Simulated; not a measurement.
# Zr: energies, forces and stress near the listed structure

Aim: see how energy, forces, stress and gap of Zr answer to swapped elements, distortions that keep the symmetry. Nothing is relaxed unless a step says so.

Program: an electronic-structure code. Level of theory: DFT PBE, scalar-relativistic, plane waves, PAW. These are calculated values, not measurements.

1 further run of the same task is left out (set aside as unsound or not needed).

### 1 The starting structure

Symmetry: P6_3/mmc, No. 194, hexagonal system. Conventional cell: a = 3.232 Å, b = 3.232 Å, c = 5.147 Å, α = 90.00°, β = 90.00°, γ = 120.00°. Zr (site symmetry -6m2) has 12 Zr at 3.18 to 3.23 Å as nearest neighbours.

Structure file:

```
Zr
1.0
     3.23200    0.00000    0.00000
    -1.61600    2.79899    0.00000
     0.00000    0.00000    5.14700
Zr
2
Direct
  0.33333 0.66667 0.25000
  0.66667 0.33333 0.75000
```

The structure comes from the Crystallography Open Database.

### 2 One element swapped, cell strained: Zr → Pd, first probe

Against the listed cell: Pd takes all sites of Zr, and lengths are scaled by 0.877 as a first guess of the size; strain xx, yy, zz, yz, xz, xy = -4.1, -4.1, +4.9, +0.0, +0.0, +0.0 %.

Input file input.yaml:

```yaml
crystal:
  lattice:
    - [2.7159578835, 0.0, 0.0]
    - [-1.3579789417, 2.3520885227, 0.0]
    - [0.0, 0.0, 4.7312531044]
  atoms:
    - { symbol: Pd, position: [0.3333333333, 0.6666666667, 0.25] }
    - { symbol: Pd, position: [0.6666666667, 0.3333333333, 0.75] }
basis:
  ecutwfc: 420
kpoints:
  mp_grid: { grid: [9, 9, 4] }
hamiltonian:
  xc: pbe
scf:
  occupations: { method: gaussian, width: 0.1 }
output:
  forces: true
  stress: true
  eigenvalues: true
```

On the command line:

```bash
dft run input.yaml --threads 1 --pin off --max-ram 1331MiB --backend cpu --events-out ev --progress --plain --runs-dir out
```

Log:

```text
[... 28 lines left out ...]
SCF 1 converged in 6 iterations: F = -13945.617659 eV  dr2 = 6.84e-9
SCF converged after 6 iterations
Free energy (F): -13945.617659 eV
Harris-Foulkes:  -13945.617659 eV  (|F-HF|=1.64e-9)
Internal energy: -13945.586337 eV  (E = F + TS)
E sigma→0 (E₀):  -13945.601998 eV
Entropy (-TS):   -0.031322 eV (-15.661 meV/atom)
Fermi energy:    19.172061 eV
--- Per-component energies (eV) ---
  E_band       = -292.783605
  E_kinetic    = 1027.165842
  E_local      = -3572.606874  (includes V_loc(G=0)·N_el)
  E_nonlocal   = 434.378850
  E_hartree    = 1450.138139
  E_xc         = -337.313268
  E_vxc        = -423.203361  (∫ρ·V_xc dr)
  E_paw        = -7500.442954  (= ΣΔE_a)
  E_vpaw       = -658.793446  (= ΣTr[D̂ρ^β])
  E_aug_tail   = 0.000403  (compensation charges beyond the density's cutoff)
  E_ewald      = -5446.906476
  E_smearing   = -0.031322  (= −TS)
  E_closure    = -0.000000  (closes the sum)
  Σ components = -13945.617659   (vs F -13945.617659, Δ=0.00e0)
--- Forces (eV/Å), atoms counted from 1 ---
  atom   1  Pd    -0.00000000     0.00000000     0.00000000
  atom   2  Pd     0.00000000    -0.00000000     0.00000000
  max |Σ_I F_I| component: 9.25e-18 eV/Å
--- Stress (GPa, compression-positive) ---
        5.814001      -0.000000       0.000000
        0.000000       5.814001      -0.000000
        0.000000      -0.000000      -0.374899
  P = ⅓ Tr σ = 3.7510 GPa (37.510 kbar)
--- Band table (eV; the first three rows and the last of 36) ---
  k-point 0: bands = ["-64.8780", "-64.8424", "-30.6386", "-30.4611", "-30.4611", "-30.4247", "-30.4247", "-30.3279", "12.2116", "13.9933", "16.0777", "16.4940", "16.4940", "16.7771", "16.7771", "17.7866", "17.7866", "18.9571", "18.9571", "19.7220", "25.3829", "36.4596"]
  k-point 1: bands = ["-64.8728", "-64.8476", "-30.5937", "-30.4558", "-30.4558", "-30.4300", "-30.4300", "-30.3741", "12.6887", "14.0236", "16.0052", "16.4561", "16.4561", "16.6723", "16.6723", "18.0327", "18.0468", "18.0468", "18.8625", "18.8625", "27.8665", "35.2113"]
  k-point 2: bands = ["-64.8602", "-64.8602", "-30.4845", "-30.4845", "-30.4429", "-30.4429", "-30.4429", "-30.4429", "13.6920", "13.6920", "16.2681", "16.2681", "16.5011", "16.5011", "16.5011", "16.5011", "18.5289", "18.5289", "18.5289", "18.5289", "32.1105", "32.1105"]
  k-point 35: bands = ["-64.8112", "-64.8112", "-30.7189", "-30.7189", "-30.6955", "-30.6955", "-30.4071", "-30.4071", "15.3157", "15.3157", "15.6786", "15.6786", "16.4127", "16.4127", "17.3289", "17.3289", "19.0118", "19.0118", "26.3236", "26.3236", "27.9888", "27.9888"]
```

Wall time 2.6 s (1 thread of an x86-64 CPU, shared host); peak memory 0.31 GiB.

### 3 Substitution of an element, cell strained: Zr → Pd

input.yaml: that of step 2 with these lines changed.

```diff
@@ -11,3 +11,3 @@
 kpoints:
-  mp_grid: { grid: [9, 9, 4] }
+  mp_grid: { grid: [18, 18, 10] }
 hamiltonian:
@@ -20 +20,6 @@
   eigenvalues: true
+  populations: true
+  write_density: true
+  write_potential: true
+  elf: true
+  volumetric_format: npy
```

On the command line:

```bash
dft run input.yaml --threads 1 --pin off --max-ram 1331MiB --backend cpu --events-out ev --progress --plain --runs-dir out
```

Log:

```text
Warning: RAYON_NUM_THREADS=1 ignored (pool sized by the plan → 1); use --threads N
Engine: dft, x86_64-unknown-linux-gnu
Pseudopotentials: kind: paw
Pseudopotential: Pd, paw, valence charge 18, recommended cutoff 420 eV (normal), Pd.paw
Functional definition: PBE
  parameter kappa = 0.804
  parameter beta = 0.06672455060314922
  exchange = pbe_x(kappa = kappa, mu = beta*pi^2/3)
  correlation = pbe_c(beta = beta)
Crystal: 2 atoms, lattice volume = 30.224 Å³
Basis set: ecut = 420 eV, 597 PW (Γ), exchange–correlation on 40×40×64 points (8 copies of the dense FFT grid, shifted against one another)
Bands: 22, of which v1, the nominal top of the filled ones, is band 18 counted from 1 (17 counted from 0)
Symmetry: 24 space group operations
Space group: P63/mmc (ITA 194), of the structure as read, at distance tolerance 3.1e-5 Å
k-points: 222 of 3240
Non-local potential: Pd, projectors of the file, l = 0: 2, l = 1: 2, l = 2: 2, l = 3: 1
PAW form: soft (Blöchl's): semilocal exchange-correlation on the pseudo side does not see the compensation charge
PAW one-centre angular grid: Pd, 590 points (default); XC on 64 Gauss nodes
Initial density: superposition of atomic densities (neutral atoms: chi_scale 0, normalization atom), corrected by the library's trained network
Initial wavefunctions: pseudopotential atomic-orbital guess
Functional: x = pbe(κ = 0.804, μ = 0.2195149727645171), c = pbe(β = 0.06672455060314922)
SCF iter   1: F=—  HF=-13945.627066 eV  |F-HF|=—  |Δ(HF+E_count)|=         —  Δρ=7.55e-3  dr2=6.16e-3  ethr=1.77e-3  ⟨swp⟩=5.0  Hψ=22162  notcnv=0
preconditioner: auto → Kerker (q_TF=auto, 2.809 Å⁻¹)  [metal: Δε(μ)=0.001 eV  Ē_g=9.229 eV  σ=0.100 eV  W_gap=0.00  n_scr=10 (ndim 8)  ℏωp=30.2 eV  f_vac=0.000  D(μ)=4.47/eV (n_scr^D=66)]
SCF iter   2: F=—  HF=-13945.626263 eV  |F-HF|=—  |Δ(HF+E_count)|=   8.03e-4  Δρ=3.29e-3  dr2=1.12e-3  ethr=1.71e-5  ⟨swp⟩=1.1  Hψ=6726  notcnv=0
SCF iter   3: F=—  HF=-13945.626356 eV  |F-HF|=—  |Δ(HF+E_count)|=   9.22e-5  Δρ=6.17e-4  dr2=4.03e-5  ethr=3.12e-6  ⟨swp⟩=2.5  Hψ=7186  notcnv=0
SCF iter   4: F=—  HF=-13945.626352 eV  |F-HF|=—  |Δ(HF+E_count)|=   3.64e-6  Δρ=9.12e-5  dr2=7.91e-7  ethr=1.12e-7  ⟨swp⟩=2.1  Hψ=6713  notcnv=0
iter 5 did not close the SCF: its close was put off for the readings that it lacked (scf_convergence_deferred on its scf_iter line)
SCF iter   5: F=-13945.626352 eV  HF=-13945.626352 eV  |F-HF|=4.68e-8  |Δ(HF+E_count)|=   2.88e-7  Δρ=2.53e-5  dr2=6.17e-8  ethr=2.20e-9  ⟨swp⟩=2.4  Hψ=8212  notcnv=0
SCF iter   6: F=-13945.626352 eV  HF=-13945.626352 eV  |F-HF|=8.04e-10  |Δ(HF+E_count)|=   5.40e-8  Δρ=4.37e-6  dr2=4.44e-9  ethr=1.71e-10  ⟨swp⟩=4.5  Hψ=25286  notcnv=0
SCF 1 converged in 6 iterations: F = -13945.626352 eV  dr2 = 4.44e-9
SCF converged after 6 iterations
Free energy (F): -13945.626352 eV
Harris-Foulkes:  -13945.626352 eV  (|F-HF|=8.04e-10)
Internal energy: -13945.603351 eV  (E = F + TS)
E sigma→0 (E₀):  -13945.614852 eV
Entropy (-TS):   -0.023002 eV (-11.501 meV/atom)
Fermi energy:    19.184796 eV
--- Per-component energies (eV) ---
  E_band       = -292.435826
  E_kinetic    = 1027.301663
  E_local      = -3573.168305  (includes V_loc(G=0)·N_el)
  E_nonlocal   = 434.460033
  E_hartree    = 1450.541312
  E_xc         = -337.314726
  E_vxc        = -423.204495  (∫ρ·V_xc dr)
  E_paw        = -7500.517255  (= ΣΔE_a)
  E_vpaw       = -658.903733  (= ΣTr[D̂ρ^β])
  E_aug_tail   = 0.000403  (compensation charges beyond the density's cutoff)
  E_ewald      = -5446.906476
  E_smearing   = -0.023002  (= −TS)
  E_closure    = -0.000000  (closes the sum)
  Σ components = -13945.626352   (vs F -13945.626352, Δ=0.00e0)
--- Forces (eV/Å), atoms counted from 1 ---
  atom   1  Pd    -0.00000000     0.00000000     0.00000000
  atom   2  Pd     0.00000000    -0.00000000     0.00000000
  max |Σ_I F_I| component: 9.25e-18 eV/Å
--- Stress (GPa, compression-positive) ---
        5.820551       0.000000       0.000000
        0.000000       5.820551      -0.000000
        0.000000      -0.000000      -0.540237
  P = ⅓ Tr σ = 3.7003 GPa (37.003 kbar)
--- Band table (eV; the first three rows and the last of 222) ---
  k-point 0: bands = ["-64.8639", "-64.8283", "-30.6292", "-30.4462", "-30.4462", "-30.4097", "-30.4097", "-30.3184", "12.2124", "13.9958", "16.0845", "16.5031", "16.5031", "16.7866", "16.7866", "17.7959", "17.7959", "18.9669", "18.9669", "19.7239", "25.3891", "36.4578"]
  k-point 1: bands = ["-64.8631", "-64.8292", "-30.6217", "-30.4453", "-30.4453", "-30.4106", "-30.4106", "-30.3261", "12.2921", "14.0045", "16.0687", "16.4932", "16.4932", "16.7675", "16.7675", "17.8431", "17.8431", "18.9530", "18.9530", "19.3490", "25.8902", "36.1036"]
  k-point 2: bands = ["-64.8605", "-64.8317", "-30.5999", "-30.4427", "-30.4427", "-30.4132", "-30.4132", "-30.3485", "12.5236", "14.0220", "16.0307", "16.4731", "16.4731", "16.7158", "16.7158", "17.9712", "17.9712", "18.5064", "18.9083", "18.9083", "27.1130", "35.5467"]
  k-point 221: bands = ["-64.7970", "-64.7970", "-30.7046", "-30.7046", "-30.6808", "-30.6808", "-30.3972", "-30.3972", "15.3233", "15.3233", "15.6852", "15.6852", "16.4203", "16.4203", "17.3378", "17.3378", "19.0204", "19.0204", "26.3288", "26.3288", "27.9935", "27.9935"]
--- Löwdin populations: 2 sites ---
  site symbol       q [e]
     0     Pd     17.3728
     1     Pd     17.3728
  spilling = 0.034846 (of n_electrons = 36.000000)
```

Run time: 16 s. Hardware: 1 thread of an x86-64 CPU, shared host; peak memory 0.39 GiB.

Per atom:

```
atom  Löwdin electrons
 Pd1             17.37
 Pd2             17.37
```

The Löwdin counts miss 1.25 of the 36 electrons, which the atomic orbitals do not span, so they are no charges.

Density in a lattice plane of the grid's cell (edges 2.72 and 4.73 Å, at 0.333 of the third edge), which holds Pd.

Ten even steps from ' ' (0.18 e/Å³) to '@' (13.69 e/Å³):
```
                            
              ....::::..    
            ..--++**++==::  
            ::++%%@@%%##==..
          ..--**@@@@@@%%++::
            ::++%%@@%%##==..
            ..--++**++==::  
              ....::::..    
                            
                            
                            
                            
                            
    ....                    
  ........                  
    ....                    
                            
                            
                            
                            
```
Columns run along the first of these edges and rows up along the second, over one cell in 14 and 20 even steps from the bottom left corner. Atoms in the plane (fractional): Pd at (0.67, 0.75).

ELF in the same plane.

Ten even steps from ' ' (0.18) to '@' (0.54):
```
              ..::----::..  
          ..==**########++--
::        --##@@@@%%@@@@@@**
==..    ..++@@@@##++++%%@@%%
==..    ::**@@@@++::::**@@%%
==..    ..++@@@@##++++%%@@%%
::        --##@@@@%%@@@@@@**
          ..==**########++--
              ..::----::..  
                            
                            
  ..::....                  
::======--::              ..
==++****++--..            ..
==**####**==..    ....    ::
==++****++--..            ..
::======--::              ..
  ..::....                  
                            
                            
```
Columns run along the first of these edges and rows up along the second, over one cell in 14 and 20 even steps from the bottom left corner. Atoms in the plane (fractional): Pd at (0.67, 0.75).

Both are smooth fields of the valence electrons: close to the nuclei they are not physical.

### 4 Changing settings: ecutwfc 500 eV

input.yaml: that of step 3 with these lines changed.

```diff
@@ -9,3 +9,3 @@
 basis:
-  ecutwfc: 420
+  ecutwfc: "500 eV"
 kpoints:
@@ -18,8 +18,3 @@
   forces: true
+  eigenvalues: true
   stress: true
-  eigenvalues: true
-  populations: true
-  write_density: true
-  write_potential: true
-  elf: true
-  volumetric_format: npy
```

On the command line:

```bash
dft run input.yaml --threads 1 --pin off --max-ram 1331MiB --backend cpu --events-out ev --progress --plain --runs-dir out
```

Log:

```text
Warning: RAYON_NUM_THREADS=1 ignored (pool sized by the plan → 1); use --threads N
Engine: dft, x86_64-unknown-linux-gnu
Pseudopotentials: kind: paw
Pseudopotential: Pd, paw, valence charge 18, recommended cutoff 420 eV (normal), Pd.paw
Functional definition: PBE
  parameter kappa = 0.804
  parameter beta = 0.06672455060314922
  exchange = pbe_x(kappa = kappa, mu = beta*pi^2/3)
  correlation = pbe_c(beta = beta)
Crystal: 2 atoms, lattice volume = 30.224 Å³
Basis set: ecut = 500 eV, 749 PW (Γ), exchange–correlation on 40×40×72 points (8 copies of the dense FFT grid, shifted against one another)
Bands: 22, of which v1, the nominal top of the filled ones, is band 18 counted from 1 (17 counted from 0)
Symmetry: 24 space group operations
Space group: P63/mmc (ITA 194), of the structure as read, at distance tolerance 3.1e-5 Å
k-points: 222 of 3240
Non-local potential: Pd, projectors of the file, l = 0: 2, l = 1: 2, l = 2: 2, l = 3: 1
PAW form: soft (Blöchl's): semilocal exchange-correlation on the pseudo side does not see the compensation charge
PAW one-centre angular grid: Pd, 590 points (default); XC on 64 Gauss nodes
Initial density: superposition of atomic densities (neutral atoms: chi_scale 0, normalization atom), corrected by the library's trained network
Initial wavefunctions: pseudopotential atomic-orbital guess
Functional: x = pbe(κ = 0.804, μ = 0.2195149727645171), c = pbe(β = 0.06672455060314922)
SCF iter   1: F=—  HF=-13945.631603 eV  |F-HF|=—  |Δ(HF+E_count)|=         —  Δρ=7.54e-3  dr2=6.09e-3  ethr=1.77e-3  ⟨swp⟩=5.0  Hψ=22309  notcnv=0
preconditioner: auto → Kerker (q_TF=auto, 2.809 Å⁻¹)  [metal: Δε(μ)=0.001 eV  Ē_g=9.228 eV  σ=0.100 eV  W_gap=0.00  n_scr=10 (ndim 8)  ℏωp=30.2 eV  f_vac=0.000  D(μ)=4.48/eV (n_scr^D=66)]
SCF iter   2: F=—  HF=-13945.630748 eV  |F-HF|=—  |Δ(HF+E_count)|=   8.55e-4  Δρ=3.31e-3  dr2=1.16e-3  ethr=1.69e-5  ⟨swp⟩=1.0  Hψ=6683  notcnv=0
SCF iter   3: F=—  HF=-13945.630778 eV  |F-HF|=—  |Δ(HF+E_count)|=   2.97e-5  Δρ=5.98e-4  dr2=4.05e-5  ethr=3.22e-6  ⟨swp⟩=2.4  Hψ=7121  notcnv=0
SCF iter   4: F=—  HF=-13945.630801 eV  |F-HF|=—  |Δ(HF+E_count)|=   2.34e-5  Δρ=9.26e-5  dr2=8.66e-7  ethr=1.13e-7  ⟨swp⟩=2.0  Hψ=6661  notcnv=0
iter 5 did not close the SCF: its close was put off for the readings that it lacked (scf_convergence_deferred on its scf_iter line)
SCF iter   5: F=-13945.630801 eV  HF=-13945.630801 eV  |F-HF|=5.31e-8  |Δ(HF+E_count)|=   2.00e-7  Δρ=2.55e-5  dr2=5.99e-8  ethr=2.41e-9  ⟨swp⟩=2.6  Hψ=8485  notcnv=0
SCF iter   6: F=-13945.630801 eV  HF=-13945.630801 eV  |F-HF|=5.53e-10  |Δ(HF+E_count)|=   5.92e-8  Δρ=4.92e-6  dr2=5.30e-9  ethr=1.67e-10  ⟨swp⟩=1.9  Hψ=15348  notcnv=0
SCF 1 converged in 6 iterations: F = -13945.630801 eV  dr2 = 5.30e-9
SCF converged after 6 iterations
Free energy (F): -13945.630801 eV
Harris-Foulkes:  -13945.630801 eV  (|F-HF|=5.53e-10)
Internal energy: -13945.607798 eV  (E = F + TS)
E sigma→0 (E₀):  -13945.619300 eV
Entropy (-TS):   -0.023003 eV (-11.501 meV/atom)
Fermi energy:    19.183588 eV
--- Per-component energies (eV) ---
  E_band       = -292.506289
  E_kinetic    = 1027.671728
  E_local      = -3573.194367  (includes V_loc(G=0)·N_el)
  E_nonlocal   = 434.107256
  E_hartree    = 1450.553909
  E_xc         = -337.396736
  E_vxc        = -423.311047  (∫ρ·V_xc dr)
  E_paw        = -7500.443323  (= ΣΔE_a)
  E_vpaw       = -658.883675  (= ΣTr[D̂ρ^β])
  E_aug_tail   = 0.000210  (compensation charges beyond the density's cutoff)
  E_ewald      = -5446.906476
  E_smearing   = -0.023003  (= −TS)
  E_closure    = 0.000000  (closes the sum)
  Σ components = -13945.630801   (vs F -13945.630801, Δ=0.00e0)
--- Forces (eV/Å), atoms counted from 1 ---
  atom   1  Pd    -0.00000000     0.00000000     0.00000000
  atom   2  Pd     0.00000000    -0.00000000     0.00000000
  max |Σ_I F_I| component: 9.25e-18 eV/Å
--- Stress (GPa, compression-positive) ---
        5.789472       0.000000       0.000000
        0.000000       5.789472      -0.000000
        0.000000      -0.000000      -0.557183
  P = ⅓ Tr σ = 3.6739 GPa (36.739 kbar)
--- Band table (eV; the first three rows and the last of 222) ---
  k-point 0: bands = ["-64.8683", "-64.8326", "-30.6325", "-30.4492", "-30.4492", "-30.4127", "-30.4127", "-30.3218", "12.2114", "13.9951", "16.0838", "16.5027", "16.5027", "16.7861", "16.7861", "17.7949", "17.7949", "18.9656", "18.9656", "19.7228", "25.3867", "36.4545"]
  k-point 1: bands = ["-64.8674", "-64.8335", "-30.6250", "-30.4483", "-30.4483", "-30.4136", "-30.4136", "-30.3295", "12.2911", "14.0039", "16.0680", "16.4928", "16.4928", "16.7671", "16.7671", "17.8421", "17.8421", "18.9518", "18.9518", "19.3478", "25.8877", "36.1005"]
  k-point 2: bands = ["-64.8649", "-64.8361", "-30.6033", "-30.4457", "-30.4457", "-30.4162", "-30.4162", "-30.3519", "12.5226", "14.0213", "16.0301", "16.4726", "16.4726", "16.7153", "16.7153", "17.9702", "17.9702", "18.5052", "18.9071", "18.9071", "27.1109", "35.5426"]
  k-point 221: bands = ["-64.8014", "-64.8014", "-30.7076", "-30.7076", "-30.6837", "-30.6837", "-30.4006", "-30.4006", "15.3226", "15.3226", "15.6846", "15.6846", "16.4196", "16.4196", "17.3370", "17.3370", "19.0191", "19.0191", "26.3270", "26.3270", "27.9916", "27.9916"]
```

It took 15 s on 1 thread of an x86-64 CPU, shared host; peak memory 0.43 GiB.

```
    run     ending  energy change  pressure (GPa)  gap (eV)  force (eV/Å)  cycles  time
 step 3  converged              0             3.7      0.00          0.00       6  16 s
variant  converged  -2.2 meV/atom             3.7      0.00          0.00       6  15 s
```

Changing the cutoff moves the energy by -2.2 meV/atom. More plane waves (500 against 420 eV) lower the energy, so the reference carries about that much basis error.

[end of part 1 of 2]
